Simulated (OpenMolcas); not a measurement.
# Pt⁵⁺ among point charges: CASSCF and CASPT2 levels and susceptibility, part 2 of 2

How does a field of 6 point charges split the states of Pt⁵⁺, and what χT follows?

OpenMolcas 26.06; ANO-RCC-VTZP, DKH2, active space 5 electrons in 5 orbitals (5d), orbitals: per spin and parity. Surroundings: 6 point charges of -1.7 e arranged as a trigonal prism (D3h), 2 Å from the ion, with a polar angle of 51.6° against the regular 49.1°. Earlier steps stand in the parts before.

## 7. CASPT2: IPEA 0.25, imaginary shift 0.1 (closed shells correlated: 4f 5s 5p)

The input, a.inp:

```
>>> COPY JOB001 $Project.JobIph
&CASPT2
Multistate=1 1
Frozen=23
IPEA=0.25
Imaginary=0.1
MaxIter=60
WThr=0.0 0.3 0.05
PrWF=0.5
NoMix
>>> COPY JOB002 $Project.JobIph
&CASPT2
Multistate=24 1 2 3 4 5 6 7 8 9 10 11 12 13 14 15 16 17 18 19 20 21 22
23 24
NoMult
Frozen=23
IPEA=0.25
Imaginary=0.1
MaxIter=60
WThr=0.0 0.3 0.05
PrWF=0.5
NoMix
>>> COPY JOB003 $Project.JobIph
&CASPT2
Multistate=75 1 2 3 4 5 6 7 8 9 10 11 12 13 14 15 16 17 18 19 20 21 22
23 24 25 26 27 28 29 30 31 32 33 34 35 36 37 38 39 40 41 42 43 44 45 46
47 48 49 50 51 52 53 54 55 56 57 58 59 60 61 62 63 64 65 66 67 68 69 70
71 72 73 74 75
NoMult
Frozen=23
IPEA=0.25
Imaginary=0.1
MaxIter=60
WThr=0.0 0.3 0.05
PrWF=0.5
NoMix
```

Output:

```text
Orbital specifications:
      -----------------------

      Symmetry species                           1
                                                 a
      Frozen orbitals                           23
      Inactive orbitals                         11
      Active orbitals                            5
      Secondary orbitals                        45
      Deleted orbitals                           0
      Number of basis functions                 84
Type of calculation                        SS-CASPT2
      Fock operator                              state-specific
      IPEA shift                                 0.25
      Real shift                                 0.00
      Imaginary shift                            0.10
      The input orbitals will be transformed to quasi-canonical
Reference energy:      -18403.8278187112
      E2 (Non-variational):      -0.4806645349
      Shift correction:          -0.0000841898
      E2 (Variational):          -0.4807487247
      Total energy:          -18404.3085674359
      Residual norm:              0.0000000632
      Reference weight:           0.94504
      Contributions to the CASPT2 correlation energy
      Active & Virtual Only:         -0.0522280342
      One Inactive Excited:          -0.1955859857
      Two Inactive Excited:          -0.2328505150
::    CASPT2 Root  1     Total energy: -18404.30856744
Orbital specifications:
      -----------------------

      Symmetry species                           1
                                                 a
      Frozen orbitals                           23
      Inactive orbitals                         11
      Active orbitals                            5
      Secondary orbitals                        45
      Deleted orbitals                           0
      Number of basis functions                 84
Type of calculation                        SS-CASPT2
      Fock operator                              state-specific
      IPEA shift                                 0.25
      Real shift                                 0.00
      Imaginary shift                            0.10
      The input orbitals will be transformed to quasi-canonical
Reference energy:      -18403.7012559968
      E2 (Non-variational):      -0.4927301647
      Shift correction:          -0.0001017485
      E2 (Variational):          -0.4928319132
      Total energy:          -18404.1940879101
      Residual norm:              0.0000008968
      Reference weight:           0.94200
      Contributions to the CASPT2 correlation energy
      Active & Virtual Only:         -0.0636739025
      One Inactive Excited:          -0.1934574221
      Two Inactive Excited:          -0.2355988402
Reference energy:      -18403.7012559789
      E2 (Non-variational):      -0.4927304275
      Shift correction:          -0.0001017513
      E2 (Variational):          -0.4928321787
      Total energy:          -18404.1940881576
      Residual norm:              0.0000008969
      Reference weight:           0.94200
      Contributions to the CASPT2 correlation energy
      Active & Virtual Only:         -0.0636740201
      One Inactive Excited:          -0.1934575589
      Two Inactive Excited:          -0.2355988484
::    CASPT2 Root  1     Total energy: -18404.19408791
::    CASPT2 Root  2     Total energy: -18404.19408816
::    CASPT2 Root  3     Total energy: -18404.19125333
::    CASPT2 Root  4     Total energy: -18404.19108740
::    CASPT2 Root  5     Total energy: -18404.18655682
::    CASPT2 Root  6     Total energy: -18404.18653719
::    CASPT2 Root  7     Total energy: -18404.18651890
::    CASPT2 Root  8     Total energy: -18404.18630821
::    CASPT2 Root  9     Total energy: -18404.18646360
::    CASPT2 Root 10     Total energy: -18404.17023388
::    CASPT2 Root 11     Total energy: -18404.17023233
::    CASPT2 Root 12     Total energy: -18404.16499741
::    CASPT2 Root 13     Total energy: -18404.16627768
::    CASPT2 Root 14     Total energy: -18404.16635023
::    CASPT2 Root 15     Total energy: -18404.16222770
::    CASPT2 Root 16     Total energy: -18404.15191186
::    CASPT2 Root 17     Total energy: -18404.15191083
::    CASPT2 Root 18     Total energy: -18404.10746482
::    CASPT2 Root 19     Total energy: -18404.10810781
::    CASPT2 Root 20     Total energy: -18404.10814960
::    CASPT2 Root 21     Total energy: -18404.10068335
::    CASPT2 Root 22     Total energy: -18404.10062604
::    CASPT2 Root 23     Total energy: -18404.09928639
::    CASPT2 Root 24     Total energy: -18404.09928587
Orbital specifications:
      -----------------------

      Symmetry species                           1
                                                 a
      Frozen orbitals                           23
      Inactive orbitals                         11
      Active orbitals                            5
      Secondary orbitals                        45
      Deleted orbitals                           0
      Number of basis functions                 84
Type of calculation                        SS-CASPT2
      Fock operator                              state-specific
      IPEA shift                                 0.25
      Real shift                                 0.00
      Imaginary shift                            0.10
      The input orbitals will be transformed to quasi-canonical
Reference energy:      -18403.6442191170
      E2 (Non-variational):      -0.4944917858
      Shift correction:          -0.0000967000
      E2 (Variational):          -0.4945884859
      Total energy:          -18404.1388076028
      Residual norm:              0.0000005239
      Reference weight:           0.94203
      Contributions to the CASPT2 correlation energy
      Active & Virtual Only:         -0.0641879445
      One Inactive Excited:          -0.1969877855
      Two Inactive Excited:          -0.2333160559
Reference energy:      -18403.6442191164
      E2 (Non-variational):      -0.4944689926
      Shift correction:          -0.0000965764
      E2 (Variational):          -0.4945655690
      Total energy:          -18404.1387846853
      Residual norm:              0.0000005232
      Reference weight:           0.94204
      Contributions to the CASPT2 correlation energy
      Active & Virtual Only:         -0.0641767709
      One Inactive Excited:          -0.1969759454
      Two Inactive Excited:          -0.2333162763
::    CASPT2 Root  1     Total energy: -18404.13880760
::    CASPT2 Root  2     Total energy: -18404.13878469
::    CASPT2 Root  3     Total energy: -18404.13526015
::    CASPT2 Root  4     Total energy: -18404.13521958
::    CASPT2 Root  5     Total energy: -18404.13403462
::    CASPT2 Root  6     Total energy: -18404.13411490
::    CASPT2 Root  7     Total energy: -18404.13311250
::    CASPT2 Root  8     Total energy: -18404.13311207
::    CASPT2 Root  9     Total energy: -18404.13029008
::    CASPT2 Root 10     Total energy: -18404.12844220
::    CASPT2 Root 11     Total energy: -18404.12844429
::    CASPT2 Root 12     Total energy: -18404.12921282
::    CASPT2 Root 13     Total energy: -18404.12917889
::    CASPT2 Root 14     Total energy: -18404.11909260
::    CASPT2 Root 15     Total energy: -18404.11909235
::    CASPT2 Root 16     Total energy: -18404.11618776
::    CASPT2 Root 17     Total energy: -18404.11626364
::    CASPT2 Root 18     Total energy: -18404.11345653
::    CASPT2 Root 19     Total energy: -18404.11335038
::    CASPT2 Root 20     Total energy: -18404.11094298
::    CASPT2 Root 21     Total energy: -18404.10260089
::    CASPT2 Root 22     Total energy: -18404.10364796
::    CASPT2 Root 23     Total energy: -18404.10364679
::    CASPT2 Root 24     Total energy: -18404.09682553
::    CASPT2 Root 25     Total energy: -18404.09705516
::    CASPT2 Root 26     Total energy: -18404.09592962
::    CASPT2 Root 27     Total energy: -18404.09595487
::    CASPT2 Root 28     Total energy: -18404.09252496
::    CASPT2 Root 29     Total energy: -18404.09253509
::    CASPT2 Root 30     Total energy: -18404.09641781
```

This run: 63 s of run time, 1 thread, shared host.

SS-CASPT2: lowest energy less the reference's lowest, -0.4807 hartree; reference weights 0.931 to 0.945.

Spin-free states, with their symmetry labels:

```tsv
state	degeneracy	E (cm-1)	free-ion L (%)
6A1	1	0	S (100)
4E	2	25125	G (76)
4A2	1	25747	G (95)
4A1	1	25784	G (95)
4A1	1	26778	G (100)
4E	2	26785	G (100)
4E	2	26816	G (100)
4E	2	30361	D (62)
4E	2	31221	D (99)
4A2	1	31510	P (100)
4A1	1	32118	D (100)
4E	2	34382	P (57)
2E	2	37260	I (71)
2A1	1	38037	I (86)
2A2	1	38045	I (86)
2E	2	38297	I (90)
2E	2	38508	I (90)
2A1	1	39127	I (98)
doublet	2	39368	I (100)
2E	2	39533	I (100)
2E	2	41585	D (60)
2E	2	42214	D (59)
2A1	1	42822	F (57)
2A2	1	42845	F (57)
```

With spin-orbit coupling:

```tsv
E (cm-1)	Degeneracy	Label	2S+1	g
0	2	E1/2	6	0.00 0.00 9.50
340	2	E3/2	6	0.00 0.00 5.75
370	2	E1/2	6	1.90 5.74 5.74
17070	2	E1/2	4	0.00 0.00 5.75
18950	2	E1/2	4	0.74 2.77 2.77
20600	2	E3/2	4	0.00 0.00 3.29
24330	2	E1/2	4	0.04 0.04 7.95
24760	2	E3/2	4	0.00 0.00 3.25
25380	2	E1/2	4	0.04 0.04 5.41
25590	2	E1/2	4	2.39 3.31 3.31
26120	2	E3/2	4	0.00 0.00 4.15
26310	2	E3/2	4	0.00 0.00 11.57
26920	2	E1/2	4	0.98 3.40 3.40
27040	2	E1/2	4	0.06 0.06 8.98
27140	2	E1/2	4	0.04 0.04 6.37
27890	2	E3/2	4	0.00 0.00 3.27
27930	2	E1/2	4	0.00 0.00 13.39
28160	2	E3/2	4	0.00 0.00 4.00
28320	2	E1/2	4	0.02 3.18 3.18
28470	2	E3/2	4	0.00 0.00 9.83
28640	2	E1/2	4	1.57 1.57 1.61
28790	2	E1/2	4	0.09 0.09 5.54
29320	2	E1/2	4	0.10 0.10 7.33
29320	2	E3/2	4	0.00 0.00 2.64
```

Powder χT (cm³ K/mol): 2.83 at 2 K, 2.84 at 5 K, 2.87 at 10 K, 2.91 at 20 K, 3.05 at 50 K, 3.28 at 100 K, 3.48 at 150 K, 3.63 at 200 K, 3.73 at 250 K, 3.80 at 300 K.

## 8. The methods side by side

A. CASSCF
B. SS-CASPT2, IPEA 0.25, imaginary shift 0.1 (closed shells correlated: 4f 5s 5p)

```tsv
method	ground state	first gap with spin-orbit (cm-1)	χT at 300 K
A	6A1	256.1	3.97
B	6A1	342.1	3.80
```

## 9. Outcome

The summary covers parts 1 to 2.

| quantity | value |
| --- | --- |
| method | SS-CASPT2, IPEA 0.25, imaginary shift 0.1 (closed shells correlated: 4f 5s 5p) |
| spin-free ground state | 6A1, 1-fold in its orbital part |
| lowest level | 2-fold E1/2, g = 0.00, 0.00, 9.50 |
| next level | 342.1 cm⁻¹ |
| χT at 300 K | 3.80 cm³ K/mol |
| effective moment at 300 K | 5.51 μB |

Cost by method:

```tsv
method	time of its own steps	time with the reference
A. CASSCF	30 s	30 s
B. SS-CASPT2, IPEA 0.25, imaginary shift 0.1, +4f 5s 5p	63 s	92 s
```

Times are of one thread on a shared host.

What this shows: The spin-free ground state (6A1) comes to 100 % from free-ion S terms and keeps the highest spin of the shell. χT at 300 K is 3.80, against 4.39 cm³ K/mol for the spin alone, so spin-orbit coupling lowers it. An active space of the d shell alone favours high spin; real ions in strong fields can be low spin. CASPT2 does not keep the components of a term degenerate, and the means are used. The field of point charges can differ much from that of real complexes. With metal d orbitals alone active, the gaps between spin states are rough; where two lie within a few thousand cm-1, their order is open. Point charges carry no covalency, so the field is a model and not that of real ligands.

Time and hardware: of two timed runs behind this, the shorter needed 30 s of wall time and the longer 63 s, on one thread (processor not recorded). Launch command: `OMP_NUM_THREADS=1 MOLCAS_MEM=1689 MOLCAS_PROJECT=a pymolcas a.inp > a.log`.
